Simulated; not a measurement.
# In2SbAs: Zr on a In site, part 2 of 3

Aim: put Zr on a In site into a supercell of In2SbAs (R3m host), relax it, and see where its spin, its levels and any extra charge sit.

DFT PBE, scalar-relativistic, plane waves, PAW. Earlier steps stand in the parts before.

## 4. The neutral defect

File input.yaml:

```yaml
crystal:
  lattice:
    - [4.539666, 7.862931, 0.0]
    - [0.0, -2.620977, -14.802741]
    - [-13.618998, 7.862932, 0.0]
  atoms:
    - { symbol: Zr, position: [0.6293728412, 0.5164417718, 0.8760813872], spin: 0.2 }
    - { symbol: In, position: [0.1270846639, 0.5078910753, 0.8746908193] }
    - { symbol: In, position: [0.3760785164, 0.5077376093, 0.6256641683] }
    - { symbol: In, position: [0.2519923944, 0.0061070629, 0.7497493738] }
    - { symbol: In, position: [0.8782775774, 0.5075646886, 0.6258324889] }
    - { symbol: In, position: [0.7506652237, 0.006092678, 0.7494287801] }
    - { symbol: In, position: [0.1267976456, 0.5081263827, 0.3763459785] }
    - { symbol: In, position: [0.0014327588, 0.0066329008, 0.5001570623] }
    - { symbol: In, position: [0.6270224639, 0.5076096851, 0.3757599584] }
    - { symbol: In, position: [0.5015742537, 0.00717121, 0.5006548994] }
    - { symbol: In, position: [0.8763781798, 0.5077328563, 0.1260189975] }
    - { symbol: In, position: [0.7520701201, 0.0070938001, 0.2511374767] }
    - { symbol: In, position: [0.3793001943, 0.5082718791, 0.1261108467] }
    - { symbol: In, position: [0.2515385611, 0.0074968786, 0.2507967495] }
    - { symbol: In, position: [0.5003345647, 0.0066539356, 0.0004791202] }
    - { symbol: In, position: [0.0016748855, 0.0069394707, 0.0001235022] }
    - { symbol: In, position: [0.8089950297, 0.2402020957, 0.9359390176] }
    - { symbol: In, position: [0.3099151879, 0.2400510251, 0.9363038273] }
    - { symbol: In, position: [0.5601742568, 0.2401351015, 0.6865543916] }
    - { symbol: In, position: [0.4317941087, 0.7437215183, 0.8100933239] }
    - { symbol: In, position: [0.060631169, 0.240061493, 0.6861600529] }
    - { symbol: In, position: [0.9388213585, 0.7438279741, 0.8101879857] }
    - { symbol: In, position: [0.309849007, 0.2421115614, 0.4367632861] }
    - { symbol: In, position: [0.1852439349, 0.7424640214, 0.5609052285] }
    - { symbol: In, position: [0.8102609917, 0.2417773087, 0.4367087429] }
    - { symbol: In, position: [0.6851319126, 0.7424431041, 0.5612022064] }
    - { symbol: In, position: [0.0600871714, 0.2423883765, 0.186582933] }
    - { symbol: In, position: [0.9350169051, 0.7426443864, 0.3120964666] }
    - { symbol: In, position: [0.5600650177, 0.2414515592, 0.1870985507] }
    - { symbol: In, position: [0.4352470782, 0.7430846842, 0.3122833934] }
    - { symbol: In, position: [0.685812704, 0.7442967659, 0.064530057] }
    - { symbol: In, position: [0.1850057438, 0.7432377985, 0.0621763704] }
    - { symbol: Sb, position: [0.8524379221, 0.4365673425, 0.9506882532], spin: 0.2 }
    - { symbol: Sb, position: [0.3662430176, 0.4366805795, 0.9506249108], spin: 0.2 }
    - { symbol: Sb, position: [0.6093749502, 0.4365271642, 0.7079798113], spin: 0.2 }
    - { symbol: Sb, position: [0.4838092314, 0.9368595374, 0.8282503278] }
    - { symbol: Sb, position: [0.1089202983, 0.4342397821, 0.7032271672] }
    - { symbol: Sb, position: [0.9836856291, 0.9373546835, 0.8277727122] }
    - { symbol: Sb, position: [0.3590992037, 0.4362943361, 0.4533460067] }
    - { symbol: Sb, position: [0.2337272512, 0.9361604748, 0.5777191352] }
    - { symbol: Sb, position: [0.8586575728, 0.4358679034, 0.4534204372] }
    - { symbol: Sb, position: [0.7337123093, 0.9360988644, 0.5775614293] }
    - { symbol: Sb, position: [0.1100999938, 0.4368145614, 0.2024164969] }
    - { symbol: Sb, position: [0.9841242806, 0.9362243631, 0.3281103488] }
    - { symbol: Sb, position: [0.6095166662, 0.4356315906, 0.2033335027] }
    - { symbol: Sb, position: [0.4839514097, 0.9370228219, 0.3282880335] }
    - { symbol: Sb, position: [0.7338495581, 0.9379493077, 0.0783389456] }
    - { symbol: Sb, position: [0.2332302577, 0.9370091332, 0.0785783735] }
    - { symbol: As, position: [0.6724432369, 0.6935271538, 0.8912619409], spin: 0.2 }
    - { symbol: As, position: [0.1713165763, 0.6881480253, 0.8912714184] }
    - { symbol: As, position: [0.4213195705, 0.6880099862, 0.6401948877] }
    - { symbol: As, position: [0.297089826, 0.187116672, 0.7656241058] }
    - { symbol: As, position: [0.9214080876, 0.6879295013, 0.6401499895] }
    - { symbol: As, position: [0.7967519103, 0.1868562018, 0.7653849829] }
    - { symbol: As, position: [0.1713110512, 0.6882647231, 0.3904840337] }
    - { symbol: As, position: [0.0461517977, 0.1870954484, 0.5154824151] }
    - { symbol: As, position: [0.6711516186, 0.6879687101, 0.3906106293] }
    - { symbol: As, position: [0.5463768871, 0.1878981626, 0.5157748136] }
    - { symbol: As, position: [0.9216495128, 0.6880551723, 0.1410100767] }
    - { symbol: As, position: [0.7965803461, 0.1876340077, 0.2657988534] }
    - { symbol: As, position: [0.421090866, 0.6886552056, 0.1410341256] }
    - { symbol: As, position: [0.2960125364, 0.1879567973, 0.2657747688] }
    - { symbol: As, position: [0.546264485, 0.1874287082, 0.0159835089] }
    - { symbol: As, position: [0.045753782, 0.1880853187, 0.0153949705] }
magnetization:
  spin_polarized: true
basis:
  ecutwfc: 420
  fft_grid_basis: typed
kpoints:
  mp_grid: { grid: [2, 1, 1] }
hamiltonian:
  xc: pbe
  pseudopotentials: { kind: paw }
scf:
  occupations: { method: gaussian, width: 0.05 }
output:
  forces: true
  stress: false
  eigenvalues: true
  bader: true
  write_density: true
  volumetric_format: npy
  populations: true
```

The run is started by

```bash
$ dft run input.yaml --threads 8 --pin off --max-ram 16384MiB --backend cpu --events-out ev --progress --plain --runs-dir out
```

Standard output:

```text
Warning: RAYON_NUM_THREADS=8 ignored (pool sized by the plan → 8); use --threads N
Engine: dft, aarch64-unknown-linux-gnu
Pseudopotentials: kind: paw
Pseudopotential: Zr, paw, valence charge 12, recommended cutoff 420 eV (normal), Zr.paw
Pseudopotential: In, paw, valence charge 13, recommended cutoff 420 eV (normal), In.paw
Pseudopotential: Sb, paw, valence charge 15, recommended cutoff 420 eV (normal), Sb.paw
Pseudopotential: As, paw, valence charge 15, recommended cutoff 420 eV (normal), As.paw
Functional definition: PBE
  parameter kappa = 0.804
  parameter beta = 0.06672455060314922
  exchange = pbe_x(kappa = kappa, mu = beta*pi^2/3)
  correlation = pbe_c(beta = beta)
Crystal: 64 atoms, lattice volume = 2113.540 Å³
Basis set: ecut = 420 eV, 41379 PW (Γ), exchange–correlation on 128×216×216 points (8 copies of the dense FFT grid, shifted against one another)
Bands: 538, of which v1, the nominal top of the filled ones, is band 448 counted from 1 (447 counted from 0)
Symmetry: 1 space group operations
Space group: P1 (ITA 1), of the structure as read, at distance tolerance 1.3e-4 Å
Magnetic group: BNS 1.1 (UNI 1), of the structure as read, at distance tolerance 1.3e-4 Å
k-points: 2
Non-local potential: Zr, projectors of the file, l = 0: 3, l = 1: 2, l = 2: 2, l = 3: 2
Non-local potential: In, projectors of the file, l = 0: 2, l = 1: 2, l = 2: 2, l = 3: 2
Non-local potential: Sb, projectors of the file, l = 0: 2, l = 1: 2, l = 2: 2, l = 3: 2
Non-local potential: As, projectors of the file, l = 0: 2, l = 1: 2, l = 2: 3, l = 3: 1
PAW form: soft (Blöchl's): semilocal exchange-correlation on the pseudo side does not see the compensation charge
PAW one-centre angular grid: Zr, 590 points (default); XC on 64 Gauss nodes
PAW one-centre angular grid: In, 590 points (default); XC on 64 Gauss nodes
PAW one-centre angular grid: Sb, 590 points (default); XC on 64 Gauss nodes
PAW one-centre angular grid: As, 590 points (default); XC on 64 Gauss nodes
Initial density: superposition of atomic densities (chi_scale 0.1, normalization cell, long waves kept (reshape's long-wave potential 0.27 eV rms))
Starting moments: Σ|m| = 1 μB on 5 of 64 sites
Initial wavefunctions: pseudopotential atomic-orbital guess
Functional: x = pbe(κ = 0.804, μ = 0.2195149727645171), c = pbe(β = 0.06672455060314922)
SCF iter   1: F=—  HF=-359180.672974 eV  |F-HF|=—  |Δ(HF+E_count)|=         —  Δρ=1.44e-2 (↑1.39e-2 ↓1.44e-2)  dr2=5.83e1  dr2_m=1.32e-2  M=0.090 μB ∫|m|=0.203 μB  β_m=0.30  ethr=3.10e-3  ⟨swp⟩=6.0  Hψ=7514  notcnv=0  defer=54
Mixer restart at iter 1: flushing history
preconditioner: auto → Kerker (q_TF=auto, 2.364 Å⁻¹)  [metal: Δε(μ)=0.038 eV  Ē_g=12.628 eV  σ=0.050 eV  W_gap=0.41  n_scr=470 (ndim 8)  ℏωp=19.2 eV  f_vac=0.025  D(μ)=22.94/eV (n_scr^D=98)]
spin=Collinear: Kerker preconditioning applied to the charge; magnetization (m = ρ↑ − ρ↓) channel mixes plain (no charge-response kernel on spin).
SCF iter   2: F=—  HF=-359179.386850 eV  |F-HF|=—  |Δ(HF+E_count)|=    1.29e0  Δρ=1.12e-2 (↑1.08e-2 ↓1.12e-2)  dr2=3.77e1  dr2_m=6.90e-3  M=0.086 μB ∫|m|=0.179 μB  β_m=0.65  ethr=3.10e-3  ⟨swp⟩=3.0  Hψ=2506  notcnv=0  defer=242
[... 6 lines left out ...]
spin=Collinear: Resta preconditioning applied to the charge; magnetization (m = ρ↑ − ρ↓) channel mixes plain (no charge-response kernel on spin).
[... 6 lines left out ...]
SCF iter  14: F=—  HF=-359176.459842 eV  |F-HF|=—  |Δ(HF+E_count)|=   2.74e-6  Δρ=1.70e-6 (↑1.70e-6 ↓1.68e-6)  dr2=1.58e-6  dr2_m=1.28e-10  M=-0.000 μB ∫|m|=0.000 μB  β_m=0.62  ethr=4.99e-10  ⟨swp⟩=2.0  Hψ=3938  notcnv=0  defer=340
SCF iter  15: F=—  HF=-359176.459842 eV  |F-HF|=—  |Δ(HF+E_count)|=   3.26e-7  Δρ=7.16e-7 (↑7.16e-7 ↓7.09e-7)  dr2=6.24e-8  dr2_m=5.39e-11  M=-0.000 μB ∫|m|=0.000 μB  β_m=0.70  ethr=1.76e-10  ⟨swp⟩=2.0  Hψ=3936  notcnv=0  defer=340
[... 118 lines left out ...]
    19     In     12.8028     0.0000
    20     In     12.7889     0.0000
    21     In     12.8010    -0.0000
    22     In     12.7891     0.0000
    23     In     12.7856    -0.0000
    24     In     12.7884     0.0000
    25     In     12.7866    -0.0000
    26     In     12.7898     0.0000
    27     In     12.7877     0.0000
    28     In     12.7893    -0.0000
    29     In     12.7884     0.0000
    30     In     12.8012    -0.0000
    31     In     12.7889    -0.0000
    32     Sb     15.0805    -0.0000
    33     Sb     15.0783    -0.0000
    34     Sb     15.0826    -0.0000
    35     Sb     14.9445    -0.0000
    36     Sb     14.9416     0.0000
    37     Sb     14.9448    -0.0000
    38     Sb     14.9471    -0.0000
    39     Sb     14.9544     0.0000
    40     Sb     14.9464    -0.0000
    41     Sb     14.9529    -0.0000
    42     Sb     14.9402    -0.0000
    43     Sb     14.9539     0.0000
    44     Sb     14.9472    -0.0000
    45     Sb     14.9520     0.0000
    46     Sb     14.9423    -0.0000
    47     Sb     14.9524    -0.0000
    48     As     15.3460    -0.0000
    49     As     15.2366     0.0000
    50     As     15.2370    -0.0000
    51     As     15.2303    -0.0000
    52     As     15.2366     0.0000
    53     As     15.2311    -0.0000
    54     As     15.2356     0.0000
    55     As     15.2341    -0.0000
    56     As     15.2351     0.0000
    57     As     15.2292    -0.0000
    58     As     15.2361    -0.0000
    59     As     15.2322    -0.0000
    60     As     15.2338    -0.0000
    61     As     15.2340    -0.0000
    62     As     15.2306    -0.0000
    63     As     15.2258    -0.0000
  spilling = 0.001353 (of n_electrons = 895.000000)
--- Bader charges: 64 sites ---
  site symbol  charge [e]  shift [e]    m [muB]
     0     Zr      1.4644     0.0004     0.0000
     1     In      0.5204     0.0006     0.0000
     2     In      0.5212     0.0006     0.0000
     3     In      0.5191     0.0007     0.0000
     4     In      0.5202     0.0006     0.0000
     5     In      0.5224     0.0007     0.0000
     6     In      0.5219     0.0007     0.0000
     7     In      0.5242     0.0007     0.0000
     8     In      0.5204     0.0007     0.0000
     9     In      0.5222     0.0007     0.0000
    10     In      0.5199     0.0006     0.0000
    11     In      0.5213     0.0007     0.0000
    12     In      0.5199     0.0006     0.0000
    13     In      0.5235     0.0007     0.0000
    14     In      0.5219     0.0007     0.0000
    15     In      0.5208     0.0007     0.0000
    16     In      0.6748     0.0006     0.0000
    17     In      0.6758     0.0006     0.0000
    18     In      0.6757     0.0006     0.0000
    19     In      0.6628     0.0006     0.0000
    20     In      0.6723     0.0007     0.0000
    21     In      0.6640     0.0006     0.0000
    22     In      0.6708     0.0006     0.0000
    23     In      0.6711     0.0006     0.0000
    24     In      0.6710     0.0006     0.0000
    25     In      0.6709     0.0006     0.0000
    26     In      0.6701     0.0006     0.0000
    27     In      0.6701     0.0006     0.0000
    28     In      0.6710     0.0006     0.0000
    29     In      0.6691     0.0006     0.0000
    30     In      0.6640     0.0006     0.0000
    31     In      0.6695     0.0006     0.0000
    32     Sb     -0.7118     0.0001     0.0000
    33     Sb     -0.7108     0.0001     0.0000
    34     Sb     -0.7171     0.0001     0.0000
    35     Sb     -0.4751     0.0004     0.0000
    36     Sb     -0.4690     0.0003     0.0000
    37     Sb     -0.4764     0.0003     0.0000
    38     Sb     -0.4763     0.0003     0.0000
    39     Sb     -0.4864     0.0003     0.0000
    40     Sb     -0.4753     0.0003     0.0000
    41     Sb     -0.4837     0.0003     0.0000
    42     Sb     -0.4659     0.0002     0.0000
    43     Sb     -0.4850     0.0003     0.0000
    44     Sb     -0.4762     0.0003     0.0000
    45     Sb     -0.4827     0.0003     0.0000
    46     Sb     -0.4722     0.0003     0.0000
    47     Sb     -0.4832     0.0003     0.0000
    48     As     -0.9646     0.0006     0.0000
    49     As     -0.7146     0.0010     0.0000
    50     As     -0.7164     0.0010     0.0000
    51     As     -0.7100     0.0010     0.0000
    52     As     -0.7167     0.0010     0.0000
    53     As     -0.7101     0.0010     0.0000
    54     As     -0.7175     0.0011     0.0000
    55     As     -0.7147     0.0010     0.0000
    56     As     -0.7157     0.0010     0.0000
    57     As     -0.7087     0.0010     0.0000
    58     As     -0.7154     0.0010     0.0000
    59     As     -0.7130     0.0010     0.0000
    60     As     -0.7131     0.0010     0.0000
    61     As     -0.7145     0.0010     0.0000
    62     As     -0.7099     0.0010     0.0000
    63     As     -0.7046     0.0010     0.0000
  estimated error of the sums over rays = 5.3e-4 e
```

Run time: 4.6 min. Hardware: 8 threads of Arm Neoverse V1, shared host; peak memory 11 GiB.

Density of the defect cell less that of the perfect one in a lattice plane of the grid's cell (edges 9.08 and 15.73 Å, at 0.508 of the third edge), which holds Zr and In.

Ten even steps from '0' (-2.58 e/Å³) to '9' (0.27 e/Å³):
```
88888899889998
88889999809999
99999998819999
99999999999999
98899999999999
98889999889999
99899988888889
99999989999889
99999999999999
99999999999999
99999899999988
99999999999999
98889999889999
99899999999999
99999999999999
99999999889999
99998899999999
99998899999988
99998899999988
89998899999988
```
Columns run along the first of these edges and rows up along the second, over one cell in 14 and 20 even steps from the bottom left corner. Atoms in the plane (fractional): Zr at (0.63, 0.88), In at (0.13, 0.87), In at (0.38, 0.63), In at (0.88, 0.63), In at (0.13, 0.38), In at (0.63, 0.38), In at (0.88, 0.13), In at (0.38, 0.13).

## 5. Energy-resolved densities of the defect cell

Edit input.yaml of step 4 so:

```diff
@@ -6,3 +6,3 @@
   atoms:
-    - { symbol: Zr, position: [0.6293728412, 0.5164417718, 0.8760813872], spin: 0.2 }
+    - { symbol: Zr, position: [0.6293728412, 0.5164417718, 0.8760813872] }
     - { symbol: In, position: [0.1270846639, 0.5078910753, 0.8746908193] }
@@ -38,5 +38,5 @@
     - { symbol: In, position: [0.1850057438, 0.7432377985, 0.0621763704] }
-    - { symbol: Sb, position: [0.8524379221, 0.4365673425, 0.9506882532], spin: 0.2 }
-    - { symbol: Sb, position: [0.3662430176, 0.4366805795, 0.9506249108], spin: 0.2 }
-    - { symbol: Sb, position: [0.6093749502, 0.4365271642, 0.7079798113], spin: 0.2 }
+    - { symbol: Sb, position: [0.8524379221, 0.4365673425, 0.9506882532] }
+    - { symbol: Sb, position: [0.3662430176, 0.4366805795, 0.9506249108] }
+    - { symbol: Sb, position: [0.6093749502, 0.4365271642, 0.7079798113] }
     - { symbol: Sb, position: [0.4838092314, 0.9368595374, 0.8282503278] }
@@ -54,3 +54,3 @@
     - { symbol: Sb, position: [0.2332302577, 0.9370091332, 0.0785783735] }
-    - { symbol: As, position: [0.6724432369, 0.6935271538, 0.8912619409], spin: 0.2 }
+    - { symbol: As, position: [0.6724432369, 0.6935271538, 0.8912619409] }
     - { symbol: As, position: [0.1713165763, 0.6881480253, 0.8912714184] }
@@ -82,2 +82,3 @@
   occupations: { method: gaussian, width: 0.05 }
+  n_extra_bands: 23
 output:
@@ -86,5 +87,20 @@
   eigenvalues: true
-  bader: true
-  write_density: true
+  bader: false
+  write_density: false
   volumetric_format: npy
   populations: true
+  band_densities:
+    - { e_range: [-0.25, 0.25] }
+    - { e_range: [-1.2, 0.0] }
+    - { e_range: [0.0, 1.2] }
+  dos:
+    e_range: [-30, 8]
+    de: 0.02
+    method: { smearing: { sigma: 0.03, scheme: gaussian } }
+    projected: { site_lists: { As: [As], In: [In], Sb: [Sb], Zr: [Zr] } }
+checkpoint:
+  read: start.run
+  write: ck
+  compress: false
+  write_wavefunctions: false
+  write_every: 100000
```

The run is started by

```bash
$ dft run input.yaml --threads 8 --pin off --max-ram 16384MiB --backend cpu --events-out ev --progress --plain --runs-dir out
```

Standard output (excerpt; [...] marks lines left out):

```text
Warning: checkpoint.read: spin seed differs: saved d597cd3333fc…, current ec00cef56297…; the loaded state replaces the seed-built initial guess (but the starting_ns of a DFT+U solve that opens without the state's occupation matrices), so the run may converge into the producing seed's [...]
Warning: RAYON_NUM_THREADS=8 ignored (pool sized by the plan → 8); use --threads N
scf.n_extra_bands = 23 over 448 filled bands (N_el = 895.0): the run solves 471 bands
[...]
[... 2 set-up lines as earlier in the session ...]
[...]
    56     As     15.2351    -0.0000
    57     As     15.2292    -0.0000
    58     As     15.2361    -0.0000
    59     As     15.2322    -0.0000
    60     As     15.2338    -0.0000
    61     As     15.2340    -0.0000
    62     As     15.2306    -0.0000
    63     As     15.2258    -0.0000
  spilling = 0.001353 (of n_electrons = 895.000000)
--- Band densities, each state counted as filled ---
  window                                       electrons  max residual (eV)  cut levels
  e_range: [-0.25, 0.25]             1.500000 + 1.500000             2.3e-6           0
  e_range: [-1.2, 0]               12.500000 + 12.500000             5.1e-6           0
  e_range: [0, 1.2]                  8.000000 + 8.000000             3.3e-6           0
```

Wall time 14 min (8 threads of Arm Neoverse V1, shared host); peak memory 13 GiB.

A state near the Fermi level.

The state is spread through the supercell, as for a shallow or band-like state: under 10 % lies on the atoms within 3.2 Å of the site, which are 10 % of all atoms.
Its character is Sb 5p (50 %), In 5p (20 %) and As 4p (15 %).
The perfect supercell's gap is 0.0 eV at this level.

(Part 2 of 3 ends here.)
